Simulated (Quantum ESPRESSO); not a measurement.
# RuRh (P-6m2) in Quantum ESPRESSO: equation of state

How stiff is RuRh in PBEsol, and what volume does it want? The cell is scaled to several volumes.

All numbers are computed with Quantum ESPRESSO 7.5; they aren't measurements. Logs are shortened: lines on timing, memory, paths and dates and some standing lists are left out, and cuts for length are marked.

## 1. The crystal as given

The structure is hexagonal, space group P-6m2 (No. 187). Conventional cell: a = 2.709 Å, b = 2.709 Å, c = 4.298 Å, α = 90.00°, β = 90.00°, γ = 120.00°. Rh (site symmetry -6m2) is surrounded by 6 Ru at 2.66 Å and 6 Rh at 2.71 Å. Around Ru (site symmetry -6m2) lie 6 Rh at 2.66 Å and 6 Ru at 2.71 Å.

The cell comes from a database or a generator and needn't be the stable form of this composition.

## 2. Single point, PBEsol, 12.84 Å³/atom

The input, pw.in:

```
&CONTROL
  calculation = 'scf'
  prefix = 'pwscf'
  outdir = './tmp'
  pseudo_dir = './pseudo'
  tprnfor = .true.
  tstress = .true.
  disk_io = 'nowf'
/
&SYSTEM
  ibrav = 0
  nat = 2
  ntyp = 2
  ecutwfc = 45
  ecutrho = 360
  nbnd = 23
  occupations = 'smearing'
  smearing = 'fd'
  degauss = 0.00367493
/
&ELECTRONS
  conv_thr = 4d-10
  electron_maxstep = 120
  mixing_beta = 0.5
/
ATOMIC_SPECIES
Rh   102.9055 rh_pbesol_v1.4.uspp.F.UPF
Ru   101.0700 ru_pbesol_v1.2.uspp.F.UPF
CELL_PARAMETERS angstrom
   2.6541053174    0.0000000000    0.0000000000
  -1.3270526588    2.2985226292    0.0000000000
   0.0000000000    0.0000000000    4.2106216809
ATOMIC_POSITIONS crystal
Rh     0.6666666667    0.3333333333    0.0000000000
Ru     0.0000000000    0.0000000000    0.5000000000
K_POINTS automatic
11 11 6 0 0 0
```

Potentials or basis: GBRV 1.5 PBEsol.

Command:

```bash
$ OMP_NUM_THREADS=1 mpirun -n 2 pw.x -nk 2 -in pw.in > pw.out
```

pw.out:

```text
This program is part of the open-source Quantum ESPRESSO suite
     for quantum simulation of materials; please cite
         "P. Giannozzi et al., J. Phys.:Condens. Matter 21 395502 (2009);
         "P. Giannozzi et al., J. Phys.:Condens. Matter 29 465901 (2017);
         "P. Giannozzi et al., J. Chem. Phys. 152 154105 (2020);
     in publications or presentations arising from this work. More details at

     Message from routine setup:
     using ibrav=0 with symmetry is DISCOURAGED, use correct ibrav instead

     K-points division:     npool     =       2
     Subspace diagonalization in iterative solution of the eigenvalue problem:
     a serial algorithm will be used

     G-vector sticks info
     --------------------
     sticks:   dense  smooth     PW     G-vecs:    dense   smooth      PW
     Sum         637     313     97                20041     7041    1279

     Using Slab Decomposition

     bravais-lattice index     =            0
     lattice parameter (alat)  =       5.0155  a.u.
     unit-cell volume          =     173.3444 (a.u.)^3
     number of atoms/cell      =            2
     number of atomic types    =            2
     number of electrons       =        31.00
     number of Kohn-Sham states=           23
     kinetic-energy cutoff     =      45.0000  Ry
     charge density cutoff     =     360.0000  Ry
     scf convergence threshold =      4.0E-10
     mixing beta               =       0.5000
     number of iterations used =            8  plain     mixing
     Exchange-correlation= SLA  PW   PSX  PSC
                           (   1   4  10   8   0   0   0)

     celldm(1)=   5.015532  celldm(2)=   0.000000  celldm(3)=   0.000000
     celldm(4)=   0.000000  celldm(5)=   0.000000  celldm(6)=   0.000000

     crystal axes: (cart. coord. in units of alat)
               a(1) = (   1.000000   0.000000   0.000000 )
               a(2) = (  -0.500000   0.866025   0.000000 )
               a(3) = (   0.000000   0.000000   1.586456 )

     reciprocal axes: (cart. coord. in units 2 pi/alat)
               b(1) = (  1.000000  0.577350 -0.000000 )
               b(2) = (  0.000000  1.154701  0.000000 )
               b(3) = (  0.000000 -0.000000  0.630336 )

     PseudoPot. # 1 for Rh read from file:
     rh_pbesol_v1.4.uspp.F.UPF
     Pseudo is Ultrasoft + core correction, Zval = 15.0
     Generated by new atomic code, or converted to UPF format
     Using radial grid of  969 points,  7 beta functions with:
                l(1) =   0
                l(2) =   0
                l(3) =   1
                l(4) =   1
                l(5) =   2
                l(6) =   2
                l(7) =   2
     Q(r) pseudized with  8 coefficients,  rinner =    1.200   1.200   1.200
                                                       1.200   1.200

     PseudoPot. # 2 for Ru read from file:
     ru_pbesol_v1.2.uspp.F.UPF
     Pseudo is Ultrasoft + core correction, Zval = 16.0
     Generated by new atomic code, or converted to UPF format
     Using radial grid of  967 points,  6 beta functions with:
                l(1) =   0
                l(2) =   0
                l(3) =   1
                l(4) =   1
                l(5) =   2
                l(6) =   2
     Q(r) pseudized with  8 coefficients,  rinner =    1.300   1.300   1.300
                                                       1.300   1.300

     atomic species   valence    mass     pseudopotential
     Rh               15.00   102.90550     Rh( 1.00)
     Ru               16.00   101.07000     Ru( 1.00)

     12 Sym. Ops. (no inversion) found

   Cartesian axes

     site n.     atom                  positions (alat units)
         1        Rh     tau(   1) = (   0.5000000   0.2886751   0.0000000  )
         2        Ru     tau(   2) = (   0.0000000   0.0000000   0.7932281  )

     number of k points=    64  Fermi-Dirac smearing, width (Ry)=  0.0037
                       cart. coord. in units 2pi/alat
        k(    1) = (   0.0000000   0.0000000   0.0000000), wk =   0.0027548
        k(    2) = (   0.0000000   0.0000000   0.1050560), wk =   0.0055096
        k(    3) = (   0.0000000   0.0000000   0.2101119), wk =   0.0055096
        k(    4) = (   0.0000000   0.0000000  -0.3151679), wk =   0.0027548
        k(    5) = (   0.0000000   0.1049728   0.0000000), wk =   0.0165289
        k(    6) = (   0.0000000   0.1049728   0.1050560), wk =   0.0330579
[... 56 lines left out ...]
        k(   63) = (   0.2727273   0.5773503   0.2101119), wk =   0.0330579
        k(   64) = (   0.2727273   0.5773503  -0.3151679), wk =   0.0165289

     Dense  grid:    20041 G-vectors     FFT dimensions: (  32,  32,  50)

     Smooth grid:     7041 G-vectors     FFT dimensions: (  24,  24,  36)

     Initial potential from superposition of free atoms

     starting charge      29.4999, renormalised to      31.0000

     negative rho (up, down):  1.285E-01 0.000E+00
     Starting wfcs are   25 randomized atomic wfcs

     Self-consistent Calculation

     iteration #  1     ecut=    45.00 Ry     beta= 0.50
     Davidson diagonalization with overlap
     ethr =  1.00E-02,  avg # of iterations =  5.1

     negative rho (up, down):  1.305E-01 0.000E+00

     total energy              =    -364.56434166 Ry
     estimated scf accuracy    <       2.32984653 Ry

     iteration #  2     ecut=    45.00 Ry     beta= 0.50
     Davidson diagonalization with overlap
     ethr =  7.52E-03,  avg # of iterations =  2.1

     negative rho (up, down):  1.300E-01 0.000E+00

     total energy              =    -364.45647392 Ry
     estimated scf accuracy    <       6.32914190 Ry

     iteration #  3     ecut=    45.00 Ry     beta= 0.50
     Davidson diagonalization with overlap
     ethr =  7.52E-03,  avg # of iterations =  1.9

     negative rho (up, down):  1.305E-01 0.000E+00

     total energy              =    -365.22669879 Ry
     estimated scf accuracy    <       1.28569954 Ry

     iteration #  4     ecut=    45.00 Ry     beta= 0.50
     Davidson diagonalization with overlap
     ethr =  4.15E-03,  avg # of iterations =  1.0

     negative rho (up, down):  1.302E-01 0.000E+00

     total energy              =    -365.38799816 Ry
     estimated scf accuracy    <       0.19183988 Ry

     iteration #  5     ecut=    45.00 Ry     beta= 0.50
     Davidson diagonalization with overlap
     ethr =  6.19E-04,  avg # of iterations =  1.3

     negative rho (up, down):  1.300E-01 0.000E+00

     total energy              =    -365.40151861 Ry
     estimated scf accuracy    <       0.00093176 Ry
[... 19 lines left out ...]
     iteration #  8     ecut=    45.00 Ry     beta= 0.50
     Davidson diagonalization with overlap
     ethr =  3.74E-08,  avg # of iterations =  1.3

     negative rho (up, down):  1.297E-01 0.000E+00

     total energy              =    -365.40165104 Ry
     estimated scf accuracy    <       0.00000051 Ry

     iteration #  9     ecut=    45.00 Ry     beta= 0.50
     Davidson diagonalization with overlap
     ethr =  1.64E-09,  avg # of iterations =  2.4

     negative rho (up, down):  1.297E-01 0.000E+00

     total energy              =    -365.40165120 Ry
     estimated scf accuracy    <          9.2E-09 Ry

     iteration # 10     ecut=    45.00 Ry     beta= 0.50
     Davidson diagonalization with overlap
     ethr =  2.95E-11,  avg # of iterations =  3.7

     negative rho (up, down):  1.297E-01 0.000E+00

     total energy              =    -365.40165120 Ry
     estimated scf accuracy    <       0.00000002 Ry

     iteration # 11     ecut=    45.00 Ry     beta= 0.50
     Davidson diagonalization with overlap
     ethr =  2.95E-11,  avg # of iterations =  1.0

     negative rho (up, down):  1.297E-01 0.000E+00

     End of self-consistent calculation

          k = 0.0000 0.0000 0.0000 (   881 PWs)   bands (ev):

   -48.7871 -22.9031 -22.3672 -22.3672 -18.7923 -18.2776 -18.2776  15.7369
    17.4869  21.0125  21.0125  21.2760  22.0173  22.0173  22.2730  22.2730
    25.0922  25.0922  25.2958  34.5408  39.6159  42.3843  43.2201

          k = 0.0000 0.0000 0.1051 (   911 PWs)   bands (ev):

   -48.7874 -22.8850 -22.3669 -22.3669 -18.8180 -18.2781 -18.2781  16.0537
    17.5933  20.8874  20.8874  21.1266  21.7367  21.7367  22.7434  22.7434
    24.2970  25.0980  25.0980  35.8552  39.1660  42.1534  43.6569

          k = 0.0000 0.0000 0.2101 (   887 PWs)   bands (ev):

   -48.7879 -22.8481 -22.3661 -22.3661 -18.8699 -18.2792 -18.2792  16.8772
    17.8159  20.7641  20.7641  20.8306  21.3620  21.3620  22.4291  23.5023
    23.5023  24.9723  24.9723  38.4593  38.9080  41.0952  44.5076

          k = 0.0000 0.0000-0.3152 (   880 PWs)   bands (ev):

   -48.7882 -22.8293 -22.3658 -22.3658 -18.8962 -18.2798 -18.2798  17.5630
    17.8383  20.7617  20.7617  20.8207  21.1619  21.1619  21.2689  24.0055
    24.0055  24.7359  24.7359  39.0354  39.2405  42.6473  42.7173

          k = 0.0000 0.1050 0.0000 (   885 PWs)   bands (ev):

   -48.7765 -22.8908 -22.4201 -22.3799 -18.7888 -18.3517 -18.2944  16.0502
    17.7198  20.6081  21.2538  21.5617  21.9354  21.9490  22.0997  22.2655
    23.4769  25.1908  27.3666  34.4950  40.1307  42.7303  43.5380

          k = 0.0000 0.1050 0.1051 (   894 PWs)   bands (ev):

   -48.7768 -22.8744 -22.4202 -22.3795 -18.8120 -18.3514 -18.2951  16.3539
    17.8375  20.5971  21.0941  21.2150  21.4426  21.8977  22.5877  22.7006
    23.2834  25.1684  26.6004  35.8622  39.6895  42.4974  43.7762

          k = 0.0000 0.1050 0.2101 (   886 PWs)   bands (ev):

   -48.7773 -22.8410 -22.4206 -22.3787 -18.8587 -18.3512 -18.2964  17.1520
    18.0943  20.5387  20.7611  20.8936  20.9622  21.5470  22.2512  23.4699
    23.6079  24.9767  25.5395  38.5161  39.3720  41.4554  44.2328

          k = 0.0000 0.1050-0.3152 (   884 PWs)   bands (ev):

   -48.7775 -22.8239 -22.4209 -22.3783 -18.8821 -18.3512 -18.2970  17.8490
    18.1302  20.2317  20.4896  20.9696  20.9920  21.3423  21.5617  24.0141
    24.2388  24.6736  24.9151  39.4909  39.5215  42.6735  42.8812
[... 307 lines left out ...]
          k = 0.2727 0.4724-0.3152 (   870 PWs)   bands (ev):

   -48.6440 -22.9105 -22.7580 -22.7008 -18.9890 -18.7253 -18.7163  18.5946
    18.6265  19.8458  20.0211  20.8622  21.2331  22.5064  22.5853  25.0544
    25.5926  30.0090  30.7012  36.5002  36.7042  36.7718  37.2237

          k = 0.2727 0.5774 0.0000 (   894 PWs)   bands (ev):

   -48.6371 -22.8801 -22.7559 -22.7292 -18.9867 -18.8108 -18.7419  18.0910
    19.1210  19.3785  20.2142  20.5987  21.2206  22.6594  24.6334  25.0783
    25.2483  30.3864  31.2252  32.7065  37.9123  39.1040  40.3347

          k = 0.2727 0.5774 0.1051 (   881 PWs)   bands (ev):

   -48.6370 -22.8832 -22.7574 -22.7354 -18.9817 -18.8093 -18.7332  18.2479
    19.1790  19.3189  19.9292  20.7342  21.3175  22.6266  24.5652  24.6927
    25.1953  30.7936  31.3565  33.2133  37.1006  37.5573  39.4694

          k = 0.2727 0.5774 0.2101 (   870 PWs)   bands (ev):

   -48.6369 -22.8900 -22.7597 -22.7480 -18.9729 -18.8048 -18.7161  18.5399
    19.1364  19.4286  19.6757  20.8450  21.3712  22.6031  23.4085  24.7689
    25.3315  31.3632  31.8568  34.4427  35.9100  36.1189  37.9397

          k = 0.2727 0.5774-0.3152 (   874 PWs)   bands (ev):

   -48.6368 -22.8937 -22.7604 -22.7543 -18.9692 -18.8019 -18.7076  18.7773
    18.8185  19.6766  19.7598  20.8657  21.2693  22.6090  22.8398  24.8332
    25.3582  31.5649  32.3354  34.9055  35.3916  36.3334  36.5593

     the Fermi energy is    24.4404 ev

!    total energy              =    -365.40165120 Ry
     estimated scf accuracy    <          4.8E-11 Ry
     smearing contrib. (-TS)   =      -0.00099916 Ry
     internal energy E=F+TS    =    -365.40065204 Ry

     The total energy is F=E-TS. E is the sum of the following terms:
     one-electron contribution =     -46.37936869 Ry
     hartree contribution      =      50.35023728 Ry
     xc contribution           =     -55.69443442 Ry
     ewald contribution        =    -313.67708621 Ry

     convergence has been achieved in  11 iterations

     negative rho (up, down):  1.297E-01 0.000E+00

     Forces acting on atoms (cartesian axes, Ry/au):

     atom    1 type  1   force =     0.00000000    0.00000000    0.00000000
     atom    2 type  2   force =    -0.00000000   -0.00000000    0.00000000

     Total force =     0.000000     Total SCF correction =     0.000000

     Computing stress (Cartesian axis) and pressure

     negative rho (up, down):  1.297E-01 0.000E+00
          total   stress  (Ry/bohr**3)                   (kbar)     P=      155.69
   0.00103312   0.00000000  -0.00000000          151.98        0.00       -0.00
   0.00000000   0.00103312   0.00000000            0.00      151.98        0.00
   0.00000000   0.00000000   0.00110886            0.00        0.00      163.12

=------------------------------------------------------------------------------=
   JOB DONE.
=------------------------------------------------------------------------------=
```

Wall time 16 s (2 MPI ranks of Arm Neoverse V1, shared host); peak memory 0.26 GiB.

Results:

```yaml
Free_energy: -4971.5427 eV
Pressure: 15.6 GPa
Band_gap_on_the_k_mesh: none (metal or under the smearing width)
```

## 3. Single point, PBEsol, 13.12 Å³/atom

pw.in, as its differences from that of step 2:

```diff
@@ -29,5 +29,5 @@
 CELL_PARAMETERS angstrom
-   2.6541053174    0.0000000000    0.0000000000
-  -1.3270526588    2.2985226292    0.0000000000
-   0.0000000000    0.0000000000    4.2106216809
+   2.6727968158    0.0000000000    0.0000000000
+  -1.3363984079    2.3147099416    0.0000000000
+   0.0000000000    0.0000000000    4.2402749233
 ATOMIC_POSITIONS crystal
```

Potentials or basis: GBRV 1.5 PBEsol.

Command:

```bash
$ OMP_NUM_THREADS=1 mpirun -n 2 pw.x -nk 2 -in pw.in > pw.out
```

Run time: 16 s. Hardware: 2 MPI ranks of Arm Neoverse V1, shared host; peak memory 0.26 GiB.

Results (log left out):

```
Free energy            : -4971.5822 eV
Pressure               : 7.6 GPa
Band gap on the k mesh : none (metal or under the smearing width)
```

## 4. Single point, PBEsol, 13.39 Å³/atom

pw.in, as its differences from that of step 3:

```diff
@@ -29,5 +29,5 @@
 CELL_PARAMETERS angstrom
-   2.6727968158    0.0000000000    0.0000000000
-  -1.3363984079    2.3147099416    0.0000000000
-   0.0000000000    0.0000000000    4.2402749233
+   2.6912304798    0.0000000000    0.0000000000
+  -1.3456152399    2.3306739629    0.0000000000
+   0.0000000000    0.0000000000    4.2695191227
 ATOMIC_POSITIONS crystal
```

Command:

```bash
$ OMP_NUM_THREADS=1 mpirun -n 2 pw.x -nk 2 -in pw.in > pw.out
```

Run time: 17 s. Hardware: 2 MPI ranks of Arm Neoverse V1, shared host; peak memory 0.28 GiB.

It converged, with:

```
Free energy            : -4971.5960 eV
Pressure               : 0.5 GPa
Band gap on the k mesh : none (metal or under the smearing width)
```

## 5. Single point, PBEsol, 13.66 Å³/atom

pw.in, as its differences from that of step 4:

```diff
@@ -29,5 +29,5 @@
 CELL_PARAMETERS angstrom
-   2.6912304798    0.0000000000    0.0000000000
-  -1.3456152399    2.3306739629    0.0000000000
-   0.0000000000    0.0000000000    4.2695191227
+   2.7094150211    0.0000000000    0.0000000000
+  -1.3547075106    2.3464222377    0.0000000000
+   0.0000000000    0.0000000000    4.2983681000
 ATOMIC_POSITIONS crystal
```

Command:

```bash
$ OMP_NUM_THREADS=1 mpirun -n 2 pw.x -nk 2 -in pw.in > pw.out
```

It took 17 s on 2 MPI ranks of Arm Neoverse V1, shared host; peak memory 0.28 GiB.

Results (log left out):

| Quantity | Value |
| --- | --- |
| Free energy | -4971.5871 eV |
| Pressure | -5.8 GPa |
| Band gap on the k mesh | none (metal or under the smearing width) |

## 6. Single point, PBEsol, 13.94 Å³/atom

pw.in, as its differences from that of step 5:

```diff
@@ -29,5 +29,5 @@
 CELL_PARAMETERS angstrom
-   2.7094150211    0.0000000000    0.0000000000
-  -1.3547075106    2.3464222377    0.0000000000
-   0.0000000000    0.0000000000    4.2983681000
+   2.7273586899    0.0000000000    0.0000000000
+  -1.3636793450    2.3619619107    0.0000000000
+   0.0000000000    0.0000000000    4.3268349435
 ATOMIC_POSITIONS crystal
```

Potentials or basis: GBRV 1.5 PBEsol.

Command:

```bash
$ OMP_NUM_THREADS=1 mpirun -n 2 pw.x -nk 2 -in pw.in > pw.out
```

Run time: 17 s. Hardware: 2 MPI ranks of Arm Neoverse V1, shared host; peak memory 0.28 GiB.

Results (log left out):

* Free energy: -4971.5581 eV
* Pressure: -11.3 GPa
* Band gap on the k mesh: none (metal or under the smearing width)

## 7. Single point, PBEsol, 14.21 Å³/atom

pw.in, as its differences from that of step 6:

```diff
@@ -29,5 +29,5 @@
 CELL_PARAMETERS angstrom
-   2.7273586899    0.0000000000    0.0000000000
-  -1.3636793450    2.3619619107    0.0000000000
-   0.0000000000    0.0000000000    4.3268349435
+   2.7450693075    0.0000000000    0.0000000000
+  -1.3725346538    2.3772997555    0.0000000000
+   0.0000000000    0.0000000000    4.3549320616
 ATOMIC_POSITIONS crystal
```

Command:

```bash
$ OMP_NUM_THREADS=1 mpirun -n 2 pw.x -nk 2 -in pw.in > pw.out
```

Run time: 17 s. Hardware: 2 MPI ranks of Arm Neoverse V1, shared host; peak memory 0.28 GiB.

The run converged. Its results:

| Item | Value |
| --- | --- |
| Free energy | -4971.5112 eV |
| Pressure | -16.2 GPa |
| Band gap on the k mesh | none (metal or under the smearing width) |

## 8. Single point, PBEsol, 14.48 Å³/atom

pw.in, as its differences from that of step 7:

```diff
@@ -29,5 +29,5 @@
 CELL_PARAMETERS angstrom
-   2.7450693075    0.0000000000    0.0000000000
-  -1.3725346538    2.3772997555    0.0000000000
-   0.0000000000    0.0000000000    4.3549320616
+   2.7625542968    0.0000000000    0.0000000000
+  -1.3812771484    2.3924422004    0.0000000000
+   0.0000000000    0.0000000000    4.3826712303
 ATOMIC_POSITIONS crystal
```

Command:

```bash
$ OMP_NUM_THREADS=1 mpirun -n 2 pw.x -nk 2 -in pw.in > pw.out
```

Wall time 18 s (2 MPI ranks of Arm Neoverse V1, shared host); peak memory 0.28 GiB.

It converged, with:

```
Free energy            : -4971.4486 eV
Pressure               : -20.5 GPa
Band gap on the k mesh : none (metal or under the smearing width)
```

## 9. Equation of state, PBEsol

Potentials or basis: GBRV 1.5 PBEsol.

No new run: the results of the series are fitted here.

What came out:

```
Equilibrium volume                        : 13.41 Å³/atom
Bulk modulus at fixed shape and positions : 323 GPa
Pressure derivative of the bulk modulus   : 5.0
```

Energy against volume, from the lowest point:
```tsv
volume (Å³/atom)	energy (meV/atom)
12.843	26.66
13.117	6.91
13.390	0.00
13.663	4.46
13.937	18.99
14.210	42.42
14.483	73.72
```

Caveat: the cell was scaled at fixed shape and fractional positions, which overstates the stiffness of a crystal with free parameters, most of all of layers and chains.
